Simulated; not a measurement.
# C3H6BNO: one molecule under many settings, part 2 of 2

Gaussian basis; the settings change from run to run. The steps go on from the part before.

### 9 RPBE/6-31G

in.yaml reads:

```yaml
crystal:
  periodic: [false, false, false]
  atoms:
    - {symbol: N, position_ang: [-1.759773, 0.591453, 0.736387]}
    - {symbol: B, position_ang: [-0.389100, 0.458514, 0.427853]}
    - {symbol: O, position_ang: [0.566938, 1.294956, 0.957048]}
    - {symbol: C, position_ang: [0.091235, -0.665430, -0.544020]}
    - {symbol: C, position_ang: [1.336839, -0.481528, -1.392111]}
    - {symbol: C, position_ang: [1.472322, -1.279572, -0.400828]}
    - {symbol: H, position_ang: [-2.447966, -0.025453, 0.343769]}
    - {symbol: H, position_ang: [-2.149180, 1.285731, 1.349602]}
    - {symbol: H, position_ang: [0.219518, 1.965475, 1.547290]}
    - {symbol: H, position_ang: [-0.685704, -1.315875, -0.961242]}
    - {symbol: H, position_ang: [1.743840, 0.043221, -2.238462]}
    - {symbol: H, position_ang: [2.077931, -1.926792, 0.208813]}
basis:
  gaussian: {orbitals: 6-31G}
hamiltonian: {xc: {name: RPBE}}
output: {forces: true}
```

The run is started by

```
dft run in.yaml --threads 4 --pin off --events-out ev --progress --plain --max-ram 10444MiB
```

Log:

```text
Functional definition: RPBE
  name "RPBE"
  cite "Hammer, Hansen & Nørskov, Phys. Rev. B 59, 7413 (1999) doi:10.1103/PhysRevB.59.7413"
  cite "Perdew, Burke & Ernzerhof, Phys. Rev. Lett. 77, 3865 (1996) doi:10.1103/PhysRevLett.77.3865"
  parameter kappa = 0.804
  parameter beta = 0.06672455060314922
  exchange = rpbe_x(kappa = kappa, mu = beta*pi^2/3)
  correlation = pbe_c(beta = beta)
906 factors; integrals over basis functions are off by at most 2.0e-4 eV
mean field evaluation 1: about -7407.2513 eV, gradient 7.7e1 eV
mean field evaluation 2: about -7389.5572 eV, gradient 1.2e2 eV
mean field evaluation 4: about -7419.9546 eV, gradient 6.4e0 eV
mean field evaluation 8: about -7420.0176 eV, gradient 3.8e-1 eV
mean field evaluation 16: about -7420.0179 eV, gradient 2.9e-5 eV
mean field -7420.01790543 eV, -272.6806285559 hartree, gradient 2.9e-5 eV, S^2 0.000000; 0 other end points of the search recorded, 0 dependent functions left out
the calculation of the forces begins
reference -7420.01793146 eV, -272.6806295124 hartree; 22, 22 occupied and 44, 44 virtual orbitals, 906 factors
Total energy: -7420.01793146 eV, -272.6806295124 hartree
Atom 0 at    -1.759773     0.591453     0.736387 Å, force    -0.303392     0.052650     0.087038 eV/Å
Atom 1 at    -0.389100     0.458514     0.427853 Å, force    -0.406354    -0.965581    -0.721133 eV/Å
Atom 2 at     0.566938     1.294956     0.957048 Å, force     1.304038     0.166627    -0.057468 eV/Å
Atom 3 at     0.091235    -0.665430    -0.544020 Å, force    -1.176063     0.250769     0.365869 eV/Å
Atom 4 at     1.336839    -0.481528    -1.392111 Å, force     0.486231     1.280802    -2.033389 eV/Å
Atom 5 at     1.472322    -1.279572    -0.400828 Å, force     0.977525    -1.615502     1.563087 eV/Å
Atom 6 at    -2.447966    -0.025453     0.343769 Å, force    -0.371017    -0.379078    -0.249041 eV/Å
Atom 7 at    -2.149180     1.285731     1.349602 Å, force    -0.254523     0.435673     0.386514 eV/Å
Atom 8 at     0.219518     1.965475     1.547290 Å, force    -0.205986     0.992752     0.827687 eV/Å
Atom 9 at    -0.685704    -1.315875    -0.961242 Å, force    -0.338972    -0.210409    -0.122367 eV/Å
Atom 10 at     1.743840     0.043221    -2.238462 Å, force     0.118683     0.143699    -0.206880 eV/Å
Atom 11 at     2.077931    -1.926792     0.208813 Å, force     0.169830    -0.152401     0.160083 eV/Å
Dipole moment:    -0.426312     0.166114     0.197853 e Å
```

Wall time 0.75 s (4 threads of Arm Neoverse V2, shared host).

Largest force 2.452 eV/Å, dipole 2.39 D.

### 10 wB97M-V/6-31++G**

This run has coordinates scaled by 1.25, density fitting with cc-pVTZ-jkfit, a point charge of 0.50 e beside it.

in.yaml reads:

```yaml
crystal:
  periodic: [false, false, false]
  atoms:
    - {symbol: N, position_ang: [-2.199716, 0.739317, 0.920483]}
    - {symbol: B, position_ang: [-0.486375, 0.573142, 0.534816]}
    - {symbol: O, position_ang: [0.708672, 1.618695, 1.196310]}
    - {symbol: C, position_ang: [0.114044, -0.831788, -0.680025]}
    - {symbol: C, position_ang: [1.671049, -0.601911, -1.740139]}
    - {symbol: C, position_ang: [1.840403, -1.599465, -0.501035]}
    - {symbol: H, position_ang: [-3.059958, -0.031817, 0.429711]}
    - {symbol: H, position_ang: [-2.686475, 1.607163, 1.687003]}
    - {symbol: H, position_ang: [0.274398, 2.456844, 1.934112]}
    - {symbol: H, position_ang: [-0.857130, -1.644844, -1.201553]}
    - {symbol: H, position_ang: [2.179799, 0.054027, -2.798078]}
    - {symbol: H, position_ang: [2.597413, -2.408490, 0.261016]}
basis:
  gaussian: {orbitals: "6-31++G**", fitting: {mean_field: cc-pVTZ-jkfit}, point_charges: [{charge: 0.50, position_ang: [6.773, -0.562, -0.950]}]}
hamiltonian: {xc: {name: wB97M-V}}
```

Same command.

Log:

```text
Functional definition: wB97M-V
  name "wB97M-V"
  cite "Mardirossian & Head-Gordon, J. Chem. Phys. 144, 214110 (2016) doi:10.1063/1.4952647"
  cite "Becke, J. Chem. Phys. 107, 8554 (1997) doi:10.1063/1.475007"
  cite "Vydrov & Van Voorhis, J. Chem. Phys. 133, 244103 (2010) doi:10.1063/1.3521275"
  # Of w^i u^j: cxij and so on, Table III.
  parameter omega = 0.3/bohr
  parameter cx = 0.15
  parameter cx01 = 1.007
  parameter cx10 = 0.259
  parameter css00 = 0.443
  parameter css04 = -1.437
  parameter css10 = -4.535
  parameter css20 = -3.390
  parameter css43 = 4.278
  parameter cos00 = 1.000
  parameter cos10 = 1.358
  parameter cos20 = 2.924
  parameter cos21 = -8.812
  parameter cos60 = -1.390
  parameter cos61 = 9.142
  parameter b = 6.0
  parameter c = 0.01
  gx(w, u) = 1 - cx + cx01*u + cx10*w
  gss(w, u) = css00 + css04*u^4 + css10*w + css20*w^2 + css43*w^4*u^3
  gos(w, u) = cos00 + cos10*w + (cos20 + cos21*u)*w^2 + (cos60 + cos61*u)*w^6
  exchange = spin_sum(e_x_unif_sr(omega)*gx(b97_w, b97_u_x)) + cx*exact_x_sr(omega) + exact_x_lr(omega)
  correlation = spin_sum(e_c_pw_mod_same_spin*gss(b97_w, b97_u_same))
      + integral(e_c_pw_mod_opposite_spin*gos(b97_w_opposite, b97_u_opposite)) + vv10(b, c)
654 factors; integrals over basis functions are off by at most 2.0e-1 eV
654 factors; integrals over basis functions are off by at most 4.9e-4 eV
mean field evaluation 1: about -7397.9382 eV, gradient 6.2e1 eV
mean field evaluation 2: about -7393.6480 eV, gradient 8.1e1 eV
mean field evaluation 4: about -7406.7211 eV, gradient 4.0e0 eV
mean field evaluation 8: about -7406.7665 eV, gradient 1.2e-1 eV
mean field evaluation 16: about -7406.7666 eV, gradient 3.0e-4 eV
mean field -7406.76656221 eV, -272.1936506747 hartree, gradient 5.8e-5 eV, S^2 0.000000; 0 other end points of the search recorded, 0 dependent functions left out
reference -7406.76667618 eV, -272.1936548627 hartree; 22, 22 occupied and 128, 128 virtual orbitals, 654 factors
Total energy: -7406.76667618 eV, -272.1936548627 hartree
```

Run time: 4.9 s. Hardware: 4 threads of Arm Neoverse V2, shared host.

### 11 All runs side by side

```tsv
level	charge	multiplicity	geometry	functions	energy (eV)	time
revPBE0/STO-3G	0	1	relaxed	36	-7323.931	0.4 s
PBE0/def2-TZVPP	0	1	relaxed	270	-7416.684	2.8 s
revPBE0/def2-TZVP	0	3	relaxed	222	-7417.657	17 s
SPW92/6-31++G**	0	1	relaxed	150	-7361.873	5.5 s
r2SCANh/6-31++G**	0	1	relaxed	150	-7418.000	2.5 s
LC-wPBE/def2-mTZVPP	1	2	relaxed	154	-7410.802	7.5 s
PBE0-DH/6-31G	0	1	relaxed	66	-7409.044	1.9 s
RPBE/6-31G	0	1	relaxed	66	-7420.018	0.75 s
wB97M-V/6-31++G**	0	1	scaled, point charge	150	-7406.767	4.9 s
```

### 12 Results

The summary covers parts 1 to 2.

| quantity | value |
| --- | --- |
| runs | 9 |
| quickest | revPBE0/STO-3G, 0.4 s |
| slowest | revPBE0/def2-TZVP, 17 s |
| spread of total energies, same state and geometry | 96.1 eV |
| dipole, same state and geometry | 1.92 to 2.44 D |

What this shows: revPBE0/def2-TZVP took 41 times as long as revPBE0/STO-3G. The jobs differ in tasks and options as well as level. Total energies at one charge and spin differ by 96 eV between levels, so only differences within one level mean anything. At the PBE0-D4/def2-TZVP geometry and in the same state, runs without warnings or point charges leave forces up to 2.45 eV/Å (RPBE/6-31G). At that geometry and state the dipole changes by 27 % between the lowest and highest value.
